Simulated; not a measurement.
# Na: energies, forces and stress near the listed structure, part 2 of 2

Aim: see how energy, forces, stress and gap of Na answer to moves of single atoms, random distortions, further strains and shifts, swapped elements, other functionals. Nothing is relaxed unless a step says so.

DFT PBEsol, scalar-relativistic, plane waves, PAW. The steps go on from the part before.

## Step 7: Another functional, on a distorted cell: LDA

What differs from the listed cell: strain xx, yy, zz, yz, xz, xy = +1.0, +1.0, +1.0, +0.0, +0.0, +0.0 %.

The input, input.yaml:

```yaml
crystal:
  lattice:
    - [-1.9063620256, 1.9063620256, 2.6625154178]
    - [1.9063620256, -1.9063620256, 2.6625154178]
    - [1.9063620256, 1.9063620256, -2.6625154178]
  atoms:
    - { symbol: Na, position: [0.0, 0.0, 0.0] }
basis:
  ecutwfc: 420
kpoints:
  mp_grid: { grid: [16, 16, 16] }
hamiltonian:
  xc: lda
scf:
  occupations: { method: gaussian, width: 0.1 }
output:
  forces: true
  stress: true
  eigenvalues: true
```

Log, shortened:

```text
Warning: RAYON_NUM_THREADS=1 ignored (pool sized by the plan → 1); use --threads N
[...]
Pseudopotentials: kind: paw
Pseudopotential: Na, paw, valence charge 9, recommended cutoff 420 eV (normal), Na.paw
Functional definition: SPW92
[...]
Crystal: 1 atoms, lattice volume = 38.705 Å³
Basis set: ecut = 420 eV, 741 PW (Γ)
Bands: 9, of which v1, the nominal top of the filled ones, is band 5 counted from 1 (4 counted from 0)
Symmetry: 16 space group operations
Space group: I4/mmm (ITA 139), of the structure as read, at distance tolerance 3.4e-5 Å
k-points: 349 of 4096
[...]
SCF iter   1: F=—  HF=-1466.594438 eV  |F-HF|=—  |Δ(HF+E_count)|=         —  Δρ=5.02e-3  dr2=4.04e-3  ethr=1.77e-3  ⟨swp⟩=5.0  Hψ=20304  notcnv=0
[...]
SCF iter   6: F=-1466.591025 eV  HF=-1466.591025 eV  |F-HF|=4.55e-13  |Δ(HF+E_count)|=   1.31e-9  Δρ=7.26e-8  dr2=2.62e-12  ethr=2.29e-11  ⟨swp⟩=2.3  Hψ=10735  notcnv=0
[...]
SCF converged after 6 iterations
Free energy (F): -1466.591025 eV
[...]
E sigma→0 (E₀):  -1466.589942 eV
Entropy (-TS):   -0.002167 eV (-2.167 meV/atom)
Fermi energy:    1.394373 eV
[...]
--- Forces (eV/Å), atoms counted from 1 ---
  atom   1  Na     0.00000000     0.00000000     0.00000000
[...]
--- Stress (GPa, compression-positive) ---
       -1.041789      -0.000000       0.000000
       -0.000000      -1.041789      -0.000000
        0.000000       0.000000      -1.004180
  P = ⅓ Tr σ = -1.0293 GPa (-10.293 kbar)
--- Band table (eV; the first three rows and the last of 349) ---
  k-point 0: bands = ["-51.1162", "-23.6078", "-23.6077", "-23.6077", "-1.7987", "12.1647", "12.1647", "12.2110", "13.3992"]
[...]
```

It took 3.5 s on 1 thread of an x86-64 CPU, shared host; peak memory 0.43 GiB.

## Step 8: Another functional, on a distorted cell: PBE

The change: strain xx, yy, zz, yz, xz, xy = +4.1, +4.1, +4.1, +0.0, +0.0, +0.0 %.

The input, input.yaml:

```yaml
crystal:
  lattice:
    - [-1.965559951, 1.965559951, 2.7451940417]
    - [1.965559951, -1.965559951, 2.7451940417]
    - [1.965559951, 1.965559951, -2.7451940417]
  atoms:
    - { symbol: Na, position: [0.0, 0.0, 0.0] }
basis:
  ecutwfc: 420
kpoints:
  mp_grid: { grid: [16, 16, 16] }
hamiltonian:
  xc: pbe
scf:
  occupations: { method: gaussian, width: 0.1 }
output:
  forces: true
  stress: true
  eigenvalues: true
  populations: true
```

Log, shortened:

```text
Warning: RAYON_NUM_THREADS=1 ignored (pool sized by the plan → 1); use --threads N
[...]
[... 3 set-up lines as earlier in the session ...]
[...]
Crystal: 1 atoms, lattice volume = 42.423 Å³
Basis set: ecut = 420 eV, 869 PW (Γ), exchange–correlation on 54×54×54 points (8 copies of the dense FFT grid, shifted against one another)
Bands: 9, of which v1, the nominal top of the filled ones, is band 5 counted from 1 (4 counted from 0)
[... 2 set-up lines as earlier in the session ...]
k-points: 349 of 4096
[...]
SCF iter   1: F=—  HF=-1486.403386 eV  |F-HF|=—  |Δ(HF+E_count)|=         —  Δρ=5.01e-4  dr2=6.93e-5  ethr=1.77e-3  ⟨swp⟩=4.9  Hψ=20118  notcnv=0
[...]
SCF iter   6: F=-1486.403263 eV  HF=-1486.403263 eV  |F-HF|=1.14e-12  |Δ(HF+E_count)|=  3.53e-10  Δρ=9.84e-8  dr2=1.96e-12  ethr=8.86e-12  ⟨swp⟩=3.0  Hψ=10624  notcnv=0
[...]
SCF converged after 6 iterations
Free energy (F): -1486.403263 eV
[...]
E sigma→0 (E₀):  -1486.402117 eV
Entropy (-TS):   -0.002292 eV (-2.292 meV/atom)
Fermi energy:    1.205951 eV
[...]
--- Forces (eV/Å), atoms counted from 1 ---
  atom   1  Na     0.00000000     0.00000000     0.00000000
[...]
--- Stress (GPa, compression-positive) ---
       -0.831958       0.000000      -0.000000
        0.000000      -0.831958      -0.000000
        0.000000       0.000000      -0.800068
  P = ⅓ Tr σ = -0.8213 GPa (-8.213 kbar)
--- Band table (eV; the first three rows and the last of 349) ---
  k-point 0: bands = ["-51.9003", "-23.8091", "-23.8091", "-23.8091", "-1.8021", "11.4917", "11.4917", "11.5321", "12.5095"]
[...]
--- Löwdin populations: 1 site ---
  site symbol       q [e]
     0     Na      8.9616
  spilling = 0.004264 (of n_electrons = 9.000000)
```

It took 4.6 s on 1 thread of an x86-64 CPU, shared host; peak memory 0.44 GiB.

Per atom:

```
atom  Löwdin electrons
 Na1              8.96
```

## Step 9: A distortion that keeps the symmetry

The change: strain xx, yy, zz, yz, xz, xy = -1.3, -1.3, -4.3, +0.0, +0.0, +0.0 %.

The input, input.yaml:

```yaml
crystal:
  lattice:
    - [-1.8638754763, 1.8638754763, 2.5240583921]
    - [1.8638754763, -1.8638754763, 2.5240583921]
    - [1.8638754763, 1.8638754763, -2.5240583921]
  atoms:
    - { symbol: Na, position: [0.0, 0.0, 0.0] }
basis:
  ecutwfc: 420
kpoints:
  mp_grid: { grid: [16, 16, 16] }
hamiltonian:
  xc: pbesol
scf:
  occupations: { method: gaussian, width: 0.1 }
output:
  forces: true
  stress: true
  eigenvalues: true
```

Log, shortened:

```text
Warning: RAYON_NUM_THREADS=1 ignored (pool sized by the plan → 1); use --threads N
[...]
[... 3 set-up lines as earlier in the session ...]
[...]
Crystal: 1 atoms, lattice volume = 35.075 Å³
Basis set: ecut = 420 eV, 685 PW (Γ), exchange–correlation on 50×50×50 points (8 copies of the dense FFT grid, shifted against one another)
Bands: 9, of which v1, the nominal top of the filled ones, is band 5 counted from 1 (4 counted from 0)
[... 1 set-up line as earlier in the session ...]
Space group: I4/mmm (ITA 139), of the structure as read, at distance tolerance 3.3e-5 Å
k-points: 349 of 4096
[...]
SCF iter   1: F=—  HF=-1475.870849 eV  |F-HF|=—  |Δ(HF+E_count)|=         —  Δρ=1.74e-3  dr2=4.65e-4  ethr=1.77e-3  ⟨swp⟩=5.0  Hψ=20156  notcnv=0
[...]
SCF iter   6: F=-1475.870289 eV  HF=-1475.870289 eV  |F-HF|=7.68e-10  |Δ(HF+E_count)|=   3.49e-8  Δρ=1.95e-6  dr2=4.45e-10  ethr=4.05e-10  ⟨swp⟩=3.4  Hψ=12205  notcnv=0
[...]
SCF converged after 6 iterations
Free energy (F): -1475.870289 eV
[...]
E sigma→0 (E₀):  -1475.869221 eV
Entropy (-TS):   -0.002136 eV (-2.136 meV/atom)
Fermi energy:    1.970118 eV
[...]
--- Forces (eV/Å), atoms counted from 1 ---
  atom   1  Na     0.00000000     0.00000000     0.00000000
[...]
--- Stress (GPa, compression-positive) ---
        0.276723       0.000000      -0.000000
        0.000000       0.276723      -0.000000
        0.000000      -0.000000       0.337287
  P = ⅓ Tr σ = 0.2969 GPa (2.969 kbar)
--- Band table (eV; the first three rows and the last of 349) ---
  k-point 0: bands = ["-50.7226", "-22.7876", "-22.7876", "-22.7876", "-1.4340", "13.3361", "13.3361", "13.4902", "14.5363"]
[...]
```

Run time: 3.1 s. Hardware: 1 thread of an x86-64 CPU, shared host; peak memory 0.42 GiB.

## Step 10: A random distortion, cell strained

The change: strain xx, yy, zz, yz, xz, xy = +3.8, +3.4, +4.1, -0.1, +0.5, -0.5 %.

The input, input.yaml:

```yaml
crystal:
  lattice:
    - [-1.9576178474, 1.9598750358, 2.7357377113]
    - [1.9828302125, -1.9652023347, 2.757604122]
    - [1.9387349366, 1.9463194239, -2.7395520593]
  atoms:
    - { symbol: Na, position: [0.0, 0.0, 0.0] }
basis:
  ecutwfc: 420
kpoints:
  mp_grid: { grid: [12, 12, 14] }
hamiltonian:
  xc: pbesol
scf:
  occupations: { method: gaussian, width: 0.1 }
output:
  forces: true
  stress: true
  eigenvalues: true
```

Log, shortened:

```text
Warning: RAYON_NUM_THREADS=1 ignored (pool sized by the plan → 1); use --threads N
[...]
[... 3 set-up lines as earlier in the session ...]
[...]
Crystal: 1 atoms, lattice volume = 42.073 Å³
Basis set: ecut = 420 eV, 867 PW (Γ), exchange–correlation on 54×54×54 points (8 copies of the dense FFT grid, shifted against one another)
Bands: 9, of which v1, the nominal top of the filled ones, is band 5 counted from 1 (4 counted from 0)
[... 1 set-up line as earlier in the session ...]
Space group: P-1 (ITA 2), of the structure as read, at distance tolerance 3.5e-5 Å
k-points: 1012 of 2016
[...]
SCF iter   1: F=—  HF=-1475.853744 eV  |F-HF|=—  |Δ(HF+E_count)|=         —  Δρ=1.45e-3  dr2=4.40e-4  ethr=1.77e-3  ⟨swp⟩=4.9  Hψ=58100  notcnv=0
[...]
SCF iter   6: F=-1475.853270 eV  HF=-1475.853270 eV  |F-HF|=1.09e-8  |Δ(HF+E_count)|=   2.29e-7  Δρ=6.59e-6  dr2=6.40e-9  ethr=1.11e-9  ⟨swp⟩=5.2  Hψ=34292  notcnv=0
[...]
SCF converged after 6 iterations
Free energy (F): -1475.853270 eV
[...]
E sigma→0 (E₀):  -1475.851746 eV
Entropy (-TS):   -0.003047 eV (-3.047 meV/atom)
Fermi energy:    1.201931 eV
[...]
--- Forces (eV/Å), atoms counted from 1 ---
  atom   1  Na     0.00000000     0.00000000     0.00000000
[...]
--- Stress (GPa, compression-positive) ---
       -0.907474      -0.005041      -0.044978
       -0.005041      -0.884432       0.005323
       -0.044978       0.005323      -0.838948
  P = ⅓ Tr σ = -0.8770 GPa (-8.770 kbar)
--- Band table (eV; the first three rows and the last of 1012) ---
  k-point 0: bands = ["-51.6107", "-23.6816", "-23.6815", "-23.6813", "-1.8018", "11.4437", "11.5824", "11.6285", "12.5105"]
[...]
```

Run time: 8.5 s. Hardware: 1 thread of an x86-64 CPU, shared host; peak memory 0.68 GiB.

## Step 11: All points side by side

What follows sums up all 2 parts.

```
step                                               case  energy (meV/atom)  pressure (GPa)  largest force (eV/Å)  gap on the mesh (eV)
                               listed cell, run earlier                  0            -0.3                  0.00                  0.00
   3  substitution of an element, cell strained: Na → K                n/a             2.7                  0.00                  0.00
   4                                     one atom moved              -0.4*            -0.3                  0.00                  0.00
   5                   functional and cell changed: PBE                n/a            -0.9                  0.00                  0.00
   6             random moves and strain, cell strained              +4.0*             0.6                  0.00                  0.00
   7       another functional, on a distorted cell: LDA                n/a            -1.0                  0.00                  0.00
   8       another functional, on a distorted cell: PBE                n/a            -0.8                  0.00                  0.00
   9               a distortion that keeps the symmetry               +0.4             0.3                  0.00                  0.00
  10                 a random distortion, cell strained             +17.8*            -0.9                  0.00                  0.00
```

Energies are counted from the listed cell, with the smearing taken to zero; a star marks another k mesh, which can shift energies by itself, so starred rows don't rank against the others. Other atoms or functionals have another zero of energy (n/a). A gap of 0.00 means none on the mesh at this level.

**Reading.** At the listed geometry the pressure is -0.3 GPa and the largest force 0.00 eV/Å: close to this functional's equilibrium. The lowest comparable point ties with the listed cell within 3 meV/atom. With one atom in the cell, moving it shifts the whole crystal, so no force arises from that. The distorted cells of the listed formula and level show no gap on the mesh.
